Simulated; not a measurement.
# Cl: further runs on the relaxed cell

This session takes Cl and sets out to relax it again with other functionals.

Program: an electronic-structure code. Level of theory: DFT PBE+D3(BJ), scalar-relativistic, plane waves, PAW. These are calculated values, not measurements.

1 further run of the same task is left out (set aside as unsound or not needed).

### 1 The starting structure

It takes space group Cmce (No. 64, orthorhombic). The conventional cell has a = 6.584 Å, b = 4.069 Å, c = 8.099 Å, α = 90.00°, β = 90.00°, γ = 90.00°. Cl (site symmetry m) is surrounded by 1 Cl at 2.03 Å.

As a file:

```cif
data_structure
_symmetry_space_group_name_H-M 'Cmce'
_symmetry_Int_Tables_number 64
_cell_length_a 6.5844
_cell_length_b 4.0686
_cell_length_c 8.0988
_cell_angle_alpha 90.000
_cell_angle_beta 90.000
_cell_angle_gamma 90.000
_cell_volume 216.96
loop_
_atom_site_label
_atom_site_type_symbol
_atom_site_symmetry_multiplicity
_atom_site_Wyckoff_symbol
_atom_site_fract_x
_atom_site_fract_y
_atom_site_fract_z
_atom_site_occupancy
Cl1 Cl 8 f 0.50000 0.62435 0.10880 1
```

It is the result of an earlier relaxation at this level (volume 27.12 Å³/atom; gap on the mesh: 2.19 eV).

### 2 Relaxing with PBEsol

input.yaml

```yaml
crystal:
  lattice:
    - [3.2922195699, -2.0343234774, 0.0]
    - [3.2922195699, 2.0343234774, 0.0]
    - [0.0, 0.0, 8.0987698046]
  atoms:
    - { symbol: Cl, position: [0.8756465291, 0.1243534709, 0.1088043944] }
    - { symbol: Cl, position: [0.6243534709, 0.3756465291, 0.6088043944] }
    - { symbol: Cl, position: [0.1243534709, 0.8756465291, 0.8911956056] }
    - { symbol: Cl, position: [0.3756465291, 0.6243534709, 0.3911956056] }
basis:
  ecutwfc: 420
kpoints:
  mp_grid: { grid: [8, 8, 4] }
hamiltonian:
  xc: pbesol
scf:
  occupations: { method: gaussian, width: 0.02 }
output:
  forces: true
  stress: true
  eigenvalues: true
  write_density: true
  write_potential: true
  elf: true
  volumetric_format: npy
relax:
  adjacent_minimum: "off"
  f_tol: 0.005
  max_steps: 50
  cell: { stress_tol: 0.05 }
```

Command:

```console
> dft run input.yaml --threads 2 --pin off --max-ram 5120MiB --backend cpu --events-out ev --progress --plain --runs-dir out
```

Standard output:

```text
Warning: RAYON_NUM_THREADS=2 ignored (pool sized by the plan → 2); use --threads N
Engine: dft, aarch64-unknown-linux-gnu
Pseudopotentials: kind: paw
Pseudopotential: Cl, paw, valence charge 7, recommended cutoff 420 eV (normal), Cl.paw
Functional definition: PBEsol
  exchange = pbesol_x
  correlation = pbesol_c
Crystal: 4 atoms, lattice volume = 108.482 Å³
Basis set: ecut = 420 eV, 2127 PW (Γ), exchange–correlation on 54×54×120 points (8 copies of the dense FFT grid, shifted against one another)
Bands: 18, of which v1, the nominal top of the filled ones, is band 14 counted from 1 (13 counted from 0)
Symmetry: 8 space group operations
Space group: Cmce (ITA 64), of the structure as read, at distance tolerance 4.8e-5 Å
k-points: 63 of 256
Non-local potential: Cl, projectors of the file, l = 0: 2, l = 1: 2, l = 2: 2
PAW form: soft (Blöchl's): semilocal exchange-correlation on the pseudo side does not see the compensation charge
PAW frozen core: Cl, regenerated for the run's functional, and the local potential with it (the file was generated under x = pbe(κ = 0.804, μ = 0.2195149727645171), c = pbe(β = 0.06672455060314922))
PAW one-centre angular grid: Cl, 110 points (default); XC on 64 Gauss nodes
Initial density: superposition of atomic densities (neutral atoms: chi_scale 0, normalization atom), corrected by the library's trained network
Initial wavefunctions: pseudopotential atomic-orbital guess
Functional: x = pbesol(κ = 0.804, μ = 0.12345679012345678), c = pbesol(β = 0.046)
SCF iter   1: F=—  HF=-4243.229707 eV  |F-HF|=—  |Δ(HF+E_count)|=         —  Δρ=3.65e-3  dr2=1.35e-2  ethr=1.77e-3  ⟨swp⟩=6.5  Hψ=6419  notcnv=0
preconditioner: auto → Resta (q_TF=auto, 2.177 Å⁻¹)  ε∞=3.8  [insulator: Δε(μ)=2.099 eV  Ē_g=11.289 eV  σ=0.020 eV  W_gap=1.00  n_scr=22 (ndim 8)  ℏωp=18.9 eV  f_vac=0.006  D(μ)=0.00/eV (n_scr^D=0)  ε∞_Penn≈3.8]
SCF iter   2: F=—  HF=-4243.228318 eV  |F-HF|=—  |Δ(HF+E_count)|=   1.39e-3  Δρ=1.85e-3  dr2=3.42e-3  ethr=4.83e-5  ⟨swp⟩=2.3  Hψ=2587  notcnv=0
SCF iter   3: F=—  HF=-4243.228177 eV  |F-HF|=—  |Δ(HF+E_count)|=   1.42e-4  Δρ=2.95e-4  dr2=9.01e-5  ethr=1.22e-5  ⟨swp⟩=3.0  Hψ=2268  notcnv=0
SCF iter   4: F=—  HF=-4243.228228 eV  |F-HF|=—  |Δ(HF+E_count)|=   5.10e-5  Δρ=9.35e-5  dr2=9.19e-6  ethr=3.22e-7  ⟨swp⟩=2.4  Hψ=1758  notcnv=0
SCF iter   5: F=—  HF=-4243.228240 eV  |F-HF|=—  |Δ(HF+E_count)|=   1.26e-5  Δρ=1.93e-5  dr2=3.55e-7  ethr=3.28e-8  ⟨swp⟩=2.0  Hψ=1772  notcnv=0
SCF iter   6: F=-4243.228241 eV  HF=-4243.228241 eV  |F-HF|=6.13e-8  |Δ(HF+E_count)|=   1.06e-6  Δρ=5.00e-6  dr2=1.97e-8  ethr=3.57e-10  ⟨swp⟩=9.5  Hψ=8477  notcnv=0
SCF 1 converged in 6 iterations: F = -4243.228241 eV  dr2 = 1.97e-8
relax step   1: F+E_penalty+E_count = -4243.22824131 eV  Δ(F+E_penalty+E_count) = +0.000e0 eV  max|allowed force component| = 8.203e-2 eV/Å  Δτ_max = 0.0000 Å  P = -0.664 GPa  Ω = 108.482 Å³  (6 SCF iters, dr2 threshold 1.00e-7 eV, accepted)
Crystal: 4 atoms, lattice volume = 105.808 Å³
Basis set: ecut = 420 eV, 2083 PW (Γ), exchange–correlation on 54×54×120 points (8 copies of the dense FFT grid, shifted against one another)
Initial density: handed on by an earlier stage of this run
Initial wavefunctions: those handed on with the density
iter 1 solved again at ethr=2.19e-5 eV; its pass at ethr=3.10e-3 eV (dr2=6.14e-3 eV) is discarded
SCF iter   1: F=—  HF=-4243.241431 eV  |F-HF|=—  |Δ(HF+E_count)|=         —  Δρ=3.42e-3  dr2=5.92e-3  ethr=2.19e-5  ⟨swp⟩=2.2  Hψ=7573  notcnv=0
preconditioner: auto → Resta (q_TF=auto, 2.186 Å⁻¹)  ε∞=3.8  [insulator: Δε(μ)=2.187 eV  Ē_g=11.388 eV  σ=0.020 eV  W_gap=1.00  n_scr=22 (ndim 8)  ℏωp=19.1 eV  f_vac=0.000  D(μ)=0.00/eV (n_scr^D=0)  ε∞_Penn≈3.8]
SCF iter   2: F=—  HF=-4243.239882 eV  |F-HF|=—  |Δ(HF+E_count)|=   1.55e-3  Δρ=1.55e-3  dr2=1.07e-3  ethr=2.11e-5  ⟨swp⟩=2.8  Hψ=1845  notcnv=0
SCF iter   3: F=—  HF=-4243.239677 eV  |F-HF|=—  |Δ(HF+E_count)|=   2.05e-4  Δρ=2.47e-4  dr2=3.52e-5  ethr=3.81e-6  ⟨swp⟩=2.2  Hψ=1969  notcnv=0
SCF iter   4: F=—  HF=-4243.239695 eV  |F-HF|=—  |Δ(HF+E_count)|=   1.80e-5  Δρ=3.75e-5  dr2=1.32e-6  ethr=1.26e-7  ⟨swp⟩=2.0  Hψ=1948  notcnv=0
iter 5 did not close the SCF: its close was put off for the readings that it lacked (scf_convergence_deferred on its scf_iter line)
SCF iter   5: F=-4243.239697 eV  HF=-4243.239697 eV  |F-HF|=1.40e-7  |Δ(HF+E_count)|=   1.76e-6  Δρ=7.84e-6  dr2=7.67e-8  ethr=4.72e-9  ⟨swp⟩=2.2  Hψ=1741  notcnv=0
SCF iter   6: F=-4243.239697 eV  HF=-4243.239697 eV  |F-HF|=5.36e-9  |Δ(HF+E_count)|=   1.57e-7  Δρ=1.49e-6  dr2=2.56e-9  ethr=2.74e-10  ⟨swp⟩=6.0  Hψ=7209  notcnv=0
SCF 2 converged in 6 iterations: F = -4243.239697 eV  dr2 = 2.56e-9
relax step   2: F+E_penalty+E_count = -4243.23969700 eV  Δ(F+E_penalty+E_count) = -1.146e-2 eV  max|allowed force component| = 5.404e-2 eV/Å  Δτ_max = 0.0171 Å  P = +0.100 GPa  Ω = 105.808 Å³  energy of the carried Pulay correction = +4.172e-5 eV  (6 SCF iters, dr2 threshold 4.00e-7 eV, accepted)
Crystal: 4 atoms, lattice volume = 104.966 Å³
Basis set: ecut = 420 eV, 2087 PW (Γ), exchange–correlation on 54×54×120 points (8 copies of the dense FFT grid, shifted against one another)
iter 1 solved again at ethr=5.22e-6 eV; its pass at ethr=3.10e-3 eV (dr2=1.46e-3 eV) is discarded
SCF iter   1: F=—  HF=-4243.243580 eV  |F-HF|=—  |Δ(HF+E_count)|=         —  Δρ=1.90e-3  dr2=1.42e-3  ethr=5.22e-6  ⟨swp⟩=2.0  Hψ=7846  notcnv=0
preconditioner: auto → Resta (q_TF=auto, 2.189 Å⁻¹)  ε∞=3.8  [insulator: Δε(μ)=2.160 eV  Ē_g=11.390 eV  σ=0.020 eV  W_gap=1.00  n_scr=22 (ndim 8)  ℏωp=19.2 eV  f_vac=0.001  D(μ)=0.00/eV (n_scr^D=0)  ε∞_Penn≈3.8]
SCF iter   2: F=—  HF=-4243.243251 eV  |F-HF|=—  |Δ(HF+E_count)|=   3.29e-4  Δρ=9.13e-4  dr2=2.90e-4  ethr=5.09e-6  ⟨swp⟩=2.0  Hψ=1764  notcnv=0
SCF iter   3: F=—  HF=-4243.243200 eV  |F-HF|=—  |Δ(HF+E_count)|=   5.10e-5  Δρ=1.17e-4  dr2=6.40e-6  ethr=1.04e-6  ⟨swp⟩=2.0  Hψ=1890  notcnv=0
SCF iter   4: F=—  HF=-4243.243202 eV  |F-HF|=—  |Δ(HF+E_count)|=   1.21e-6  Δρ=1.70e-5  dr2=1.65e-7  ethr=2.29e-8  ⟨swp⟩=2.0  Hψ=1956  notcnv=0
iter 5 did not close the SCF: its close was put off for the readings that it lacked (scf_convergence_deferred on its scf_iter line)
SCF iter   5: F=-4243.243202 eV  HF=-4243.243202 eV  |F-HF|=6.89e-9  |Δ(HF+E_count)|=   1.85e-7  Δρ=2.07e-6  dr2=6.00e-9  ethr=5.90e-10  ⟨swp⟩=2.5  Hψ=2005  notcnv=0
SCF iter   6: F=-4243.243202 eV  HF=-4243.243202 eV  |F-HF|=5.10e-10  |Δ(HF+E_count)|=   7.52e-9  Δρ=5.70e-7  dr2=4.40e-10  ethr=2.14e-11  ⟨swp⟩=5.5  Hψ=6638  notcnv=0
SCF 3 converged in 6 iterations: F = -4243.243202 eV  dr2 = 4.40e-10
relax step   3: F+E_penalty+E_count = -4243.24320179 eV  Δ(F+E_penalty+E_count) = -3.505e-3 eV  max|allowed force component| = 4.897e-2 eV/Å  Δτ_max = 0.0125 Å  P = +0.186 GPa  Ω = 104.966 Å³  energy of the carried Pulay correction = +5.508e-5 eV  (6 SCF iters, dr2 threshold 1.85e-7 eV, accepted)
[... 12 lines left out ...]
relax step   4: F+E_penalty+E_count = -4243.24462376 eV  Δ(F+E_penalty+E_count) = -1.422e-3 eV  max|allowed force component| = 3.937e-2 eV/Å  Δτ_max = 0.0120 Å  P = -0.104 GPa  Ω = 105.242 Å³  energy of the carried Pulay correction = +5.069e-5 eV  (6 SCF iters, dr2 threshold 3.91e-7 eV, accepted)
[... 13 lines left out ...]
relax step   5: F+E_penalty+E_count = -4243.24605871 eV  Δ(F+E_penalty+E_count) = -1.435e-3 eV  max|allowed force component| = 2.384e-2 eV/Å  Δτ_max = 0.0045 Å  P = -0.073 GPa  Ω = 106.366 Å³  energy of the carried Pulay correction = +3.293e-5 eV  (6 SCF iters, dr2 threshold 2.39e-7 eV, accepted)
[... 12 lines left out ...]
relax step   6: F+E_penalty+E_count = -4243.24682079 eV  Δ(F+E_penalty+E_count) = -7.621e-4 eV  max|allowed force component| = 7.040e-3 eV/Å  Δτ_max = 0.0053 Å  P = -0.008 GPa  Ω = 107.409 Å³  energy of the carried Pulay correction = +1.662e-5 eV  (6 SCF iters, dr2 threshold 8.02e-8 eV, accepted)
[... 11 lines left out ...]
relax step   7: F+E_penalty+E_count = -4243.24686542 eV  Δ(F+E_penalty+E_count) = -4.463e-5 eV  max|allowed force component| = 3.141e-3 eV/Å  Δτ_max = 0.0021 Å  P = -0.009 GPa  Ω = 107.730 Å³  energy of the carried Pulay correction = +1.163e-5 eV  (6 SCF iters, dr2 threshold 3.10e-9 eV, accepted)
[... 10 lines left out ...]
relax step   8: F+E_penalty+E_count = -4243.24689417 eV  Δ(F+E_penalty+E_count) = -2.876e-5 eV  max|allowed force component| = 1.543e-3 eV/Å  Δτ_max = 0.0015 Å  P = -0.006 GPa  Ω = 107.739 Å³  energy of the carried Pulay correction = +1.150e-5 eV  (6 SCF iters, accepted)
Basis set: ecut = 420 eV, 2123 PW (Γ), exchange–correlation on 54×54×108 points (8 copies of the dense FFT grid, shifted against one another)
Initial wavefunctions: pseudopotential atomic-orbital guess (no wavefunctions were taken with the density)
iter 1 solved again at ethr=3.49e-7 eV; its pass at ethr=3.10e-3 eV (dr2=9.76e-5 eV) is discarded
SCF iter   1: F=—  HF=-4243.247055 eV  |F-HF|=—  |Δ(HF+E_count)|=         —  Δρ=4.44e-5  dr2=1.90e-7  ethr=3.49e-7  ⟨swp⟩=3.0  Hψ=9669  notcnv=0
preconditioner: auto → Resta (q_TF=auto, 2.179 Å⁻¹)  ε∞=3.8  [insulator: Δε(μ)=2.024 eV  Ē_g=11.336 eV  σ=0.020 eV  W_gap=1.00  n_scr=22 (ndim 8)  ℏωp=18.9 eV  f_vac=0.006  D(μ)=0.00/eV (n_scr^D=0)  ε∞_Penn≈3.8]
SCF iter   2: F=—  HF=-4243.247068 eV  |F-HF|=—  |Δ(HF+E_count)|=   1.36e-5  Δρ=2.30e-5  dr2=5.10e-8  ethr=6.77e-10  ⟨swp⟩=2.0  Hψ=1723  notcnv=0
SCF iter   3: F=—  HF=-4243.247071 eV  |F-HF|=—  |Δ(HF+E_count)|=   2.37e-6  Δρ=4.73e-7  dr2=1.18e-10  ethr=1.82e-10  ⟨swp⟩=2.0  Hψ=1895  notcnv=0
iter 4 did not close the SCF: its close was put off for the readings that it lacked (scf_convergence_deferred on its scf_iter line)
SCF iter   4: F=-4243.247071 eV  HF=-4243.247071 eV  |F-HF|=4.91e-11  |Δ(HF+E_count)|=  3.17e-10  Δρ=1.72e-7  dr2=1.12e-11  ethr=1.00e-12  ⟨swp⟩=2.2  Hψ=1967  notcnv=0
iter 5 did not close the SCF: its close was put off for the readings that it lacked (scf_convergence_deferred on its scf_iter line)
SCF iter   5: F=-4243.247071 eV  HF=-4243.247071 eV  |F-HF|=0.00e0  |Δ(HF+E_count)|=  5.00e-11  Δρ=2.22e-8  dr2=5.19e-13  ethr=1.00e-12  ⟨swp⟩=1.0  Hψ=1134  notcnv=0
iter 6 did not close the SCF: its close was put off for the readings that it lacked (scf_convergence_deferred on its scf_iter line)
SCF iter   6: F=-4243.247071 eV  HF=-4243.247071 eV  |F-HF|=0.00e0  |Δ(HF+E_count)|=  1.82e-12  Δρ=7.21e-9  dr2=6.04e-14  ethr=1.00e-12  ⟨swp⟩=1.0  Hψ=1134  notcnv=0
iter 7 did not close the SCF: its close was put off for the readings that it lacked (scf_convergence_deferred on its scf_iter line)
SCF iter   7: F=-4243.247071 eV  HF=-4243.247071 eV  |F-HF|=1.82e-12  |Δ(HF+E_count)|=  1.82e-12  Δρ=1.31e-9  dr2=1.64e-15  ethr=1.00e-12  ⟨swp⟩=1.0  Hψ=1134  notcnv=0
SCF iter   8: F=-4243.247071 eV  HF=-4243.247071 eV  |F-HF|=9.09e-13  |Δ(HF+E_count)|=  9.09e-13  Δρ=2.99e-10  dr2=7.68e-17  ethr=1.00e-12  ⟨swp⟩=2.1  Hψ=3292  notcnv=0
SCF 9 converged in 8 iterations: F = -4243.247071 eV  dr2 = 7.68e-17
relax step   9: F+E_penalty+E_count = -4243.24707057 eV  Δ(F+E_penalty+E_count) = -1.764e-4 eV  max|allowed force component| = 1.546e-3 eV/Å  Δτ_max = 0.0000 Å  P = -0.002 GPa  Ω = 107.739 Å³  stress off target by 8.41e-3 GPa  SCF on the basis re-selected at this cell (its energy is not comparable with the rows above)  (8 SCF iters)
basis re-selected at this cell: Δ(F+E_penalty+E_count) = -1.764e-4 eV, ΔP = +0.004 GPa vs the last step (what re-selecting the basis moved, of the pressure what is left beyond the Pulay correction that the steps carried, after the strain that the cell walked since its last selection, with what the two solves' SCF thresholds leave and, on support functions, any second-order correction that the steps lacked; it is no measure of the basis error at this ecutwfc). The dense FFT grid was sized anew with the basis: this SCF ran on 27×27×54 points, the steps before it on 27×27×60, so part of this shift can come from that change (see relax.cell in the input reference). This SCF's stress stands 8.41e-3 GPa from its target on what of the cell is left free (relax.cell.stress_tol is 5.00e-2 GPa) and its largest allowed force component is 1.55e-3 eV/Å (relax.f_tol is 5.00e-3 eV/Å): within both
SCF converged after 8 iterations
Free energy (F): -4243.247071 eV
Harris-Foulkes:  -4243.247071 eV  (|F-HF|=9.09e-13)
Internal energy: -4243.247071 eV  (E = F + TS)
E sigma→0 (E₀):  -4243.247071 eV
Fermi energy:    2.232325 eV
--- Per-component energies (eV) ---
  E_band       = -134.523637
  E_kinetic    = 637.353686
  E_local      = -1076.513197  (includes V_loc(G=0)·N_el)
  E_nonlocal   = 116.566837
  E_hartree    = 327.817455
  E_xc         = -419.866208
  E_vxc        = -480.020039  (∫ρ·V_xc dr)
  E_paw        = -2565.575488  (= ΣΔE_a)
  E_vpaw       = 12.453780  (= ΣTr[D̂ρ^β])
  E_aug_tail   = 0.000384  (compensation charges beyond the density's cutoff)
  E_ewald      = -1263.344269
  E_core_change = 0.313728  (= ΣΔE_core)
  E_smearing   = -0.000000  (= −TS)
  E_closure    = -0.000000  (closes the sum)
  Σ components = -4243.247071   (vs F -4243.247071, Δ=0.00e0)
--- Forces (eV/Å), atoms counted from 1 ---
  atom   1  Cl    -0.00000000    -0.00154613    -0.00085646
  atom   2  Cl     0.00000000     0.00154613    -0.00085646
  atom   3  Cl     0.00000000     0.00154613     0.00085646
  atom   4  Cl    -0.00000000    -0.00154613     0.00085646
  max |Σ_I F_I| component: 3.47e-18 eV/Å
--- Stress (GPa, compression-positive) ---
        0.001469       0.000000       0.000000
        0.000000      -0.008409       0.000000
        0.000000       0.000000       0.001662
  P = ⅓ Tr σ = -0.0018 GPa (-0.018 kbar)
--- Band table (eV; the first three rows and the last of 63) ---
  k-point 0: bands = ["-15.6877", "-15.2279", "-12.0684", "-10.8378", "-4.7754", "-3.0777", "-1.5095", "-1.5003", "-1.2786", "-1.1608", "0.0136", "0.7352", "0.7445", "1.2201", "3.2445", "4.2303", "7.5631", "8.0273"]
  k-point 1: bands = ["-15.6314", "-15.3094", "-11.8902", "-11.0273", "-4.5458", "-3.3840", "-1.4582", "-1.4030", "-1.2202", "-1.1338", "-0.0176", "0.5728", "0.8158", "1.1566", "3.3510", "4.0382", "7.7307", "8.1200"]
  k-point 2: bands = ["-15.4825", "-15.4825", "-11.4644", "-11.4644", "-3.9923", "-3.9923", "-1.3475", "-1.3475", "-1.1685", "-1.1685", "0.1910", "0.1910", "0.9944", "0.9944", "3.6547", "3.6547", "8.0376", "8.0376"]
  k-point 62: bands = ["-15.3441", "-15.3441", "-11.3649", "-11.3649", "-3.9515", "-3.9515", "-2.6583", "-2.6583", "-1.3388", "-1.3388", "0.1290", "0.1290", "0.3658", "0.3658", "3.6401", "3.6401", "9.9843", "9.9843"]
--- Relaxed structure (8 steps of the walk, 8 accepted, 1 SCFs on fresh bases) ---
  F+E_penalty+E_count = -4243.24707057 eV   max|allowed force component| = 1.546e-3 eV/Å   (the final SCF, on the basis selected at the relaxed cell)
  cell:  # Å, volume = 107.7386 Å³
    - [3.4696234033527973, -1.9409181721574529, 0.0]
    - [3.4696234033527973, 1.9409181721574529, 0.0]
    - [0.0, 0.0, 7.999294104653964]
  atoms:
    - { symbol: Cl, position: [0.8732158568399773, 0.12678414316002273, 0.1112271014878513] }
    - { symbol: Cl, position: [0.6267841431600227, 0.37321585683997727, 0.6112271014878514] }
    - { symbol: Cl, position: [0.12678414316002273, 0.8732158568399773, 0.8887728985121488] }
    - { symbol: Cl, position: [0.37321585683997727, 0.6267841431600227, 0.3887728985121488] }
```

It took 64 s on 2 threads of Arm Neoverse N1, shared host; peak memory 0.41 GiB.

Relaxation path:

```
step  energy from step 1 (eV/cell)  largest force component (eV/Å)  pressure (GPa)  volume (Å³)
   1                        0.0000                          0.0820           -0.66       108.48
   2                       -0.0115                          0.0540            0.10       105.81
   3                       -0.0150                          0.0490            0.19       104.97
   4                       -0.0164                          0.0394           -0.10       105.24
   5                       -0.0178                          0.0238           -0.07       106.37
   6                       -0.0186                          0.0070           -0.01       107.41
   7                       -0.0186                          0.0031           -0.01       107.73
   8                       -0.0187                          0.0015           -0.01       107.74
   9                       -0.0188                          0.0015            0.00       107.74
```

Step 1 is the start. Step 9 repeats the geometry before it on a plane-wave basis chosen anew for that cell, so its energy need not be comparable with the rows above.

Lengths and angles in the start's conventional setting:

|  | before | after | change |
| --- | --- | --- | --- |
| a (Å) | 6.584 | 6.939 | +5.4 % |
| b (Å) | 4.069 | 3.882 | -4.6 % |
| c (Å) | 8.099 | 7.999 | -1.2 % |
| volume (Å³/atom) | 27.12 | 26.93 | -0.7 % |
| shortest distance (Å) | 2.032 | 2.034 | +0.1 % |
| space group (0.01 Å) | Cmce | Cmce | same |

Forces and stress were held to the start's 8 operations: a distortion of lower symmetry was not tested.

Axes a, b and c in the maps are those of this run's conventional cell (a, b, c = 6.939, 3.882, 7.999 Å).

Density in a lattice plane of the grid's cell (edges 3.88 and 8.00 Å, at 0.000 of the third edge), which holds Cl.

Values in e/Å³, 12 rows by 6 columns:
```
1.58 0.31 0.05 0.09 1.00 0.96
1.60 0.25 0.04 0.08 0.63 1.31
0.23 0.14 0.25 0.23 0.14 0.25
0.08 0.63 1.31 1.60 0.25 0.04
0.09 1.00 0.96 1.58 0.31 0.05
0.06 0.24 0.75 1.02 0.75 0.24
0.09 0.05 0.31 1.58 0.96 1.00
0.08 0.04 0.25 1.60 1.31 0.63
0.23 0.25 0.14 0.23 0.25 0.14
1.60 1.31 0.63 0.08 0.04 0.25
1.58 0.96 1.00 0.09 0.05 0.31
1.02 0.75 0.24 0.06 0.24 0.75
```
Columns run along the first of these edges and rows up along the second, over one cell in 6 and 12 even steps from the bottom left corner. Atoms in the plane (fractional): Cl at (0.13, 0.11), Cl at (0.37, 0.61), Cl at (0.87, 0.89), Cl at (0.63, 0.39).

ELF in the same plane.

Ten even steps from ' ' (0.02) to '@' (0.91):
```
##**--..    ..##@@@@##**
##%%++..    --%%@@@@==--
@@@@##::    ..**@@%%**##
@@%%==        ..==##%%@@
++::  ::==**++::  ::==**
  ..==##%%@@@@%%==      
..**@@%%**##@@@@##::    
--%%@@@@==--##%%++..    
..##@@@@##**##**--..    
  ::**##############**::
..    ..--**##**##@@@@##
--    ..++%%##--==@@@@%%
..    ::##@@@@##**%%@@**
        ==%%@@@@%%##==..
++**==::  ::++**==::  ::
@@@@%%##==..        ==%%
@@##**%%@@**..    ::##@@
##--==@@@@%%--    ..++%%
##**##@@@@##..    ..--**
########**::  ::**######
```
Columns run along the first of these edges and rows up along the second, over one cell in 12 and 20 even steps from the bottom left corner. Atoms in the plane (fractional): Cl at (0.13, 0.11), Cl at (0.37, 0.61), Cl at (0.87, 0.89), Cl at (0.63, 0.39).

Both are smooth fields of the valence electrons: close to the nuclei they are not physical.

Outside the cores ELF peaks at 0.93 beside Cl, off the lines to its neighbours, 0.8 Å from Cl; 0.72 on the Cl–Cl line, 1.0 Å from Cl.

[end of part 1 of 4]
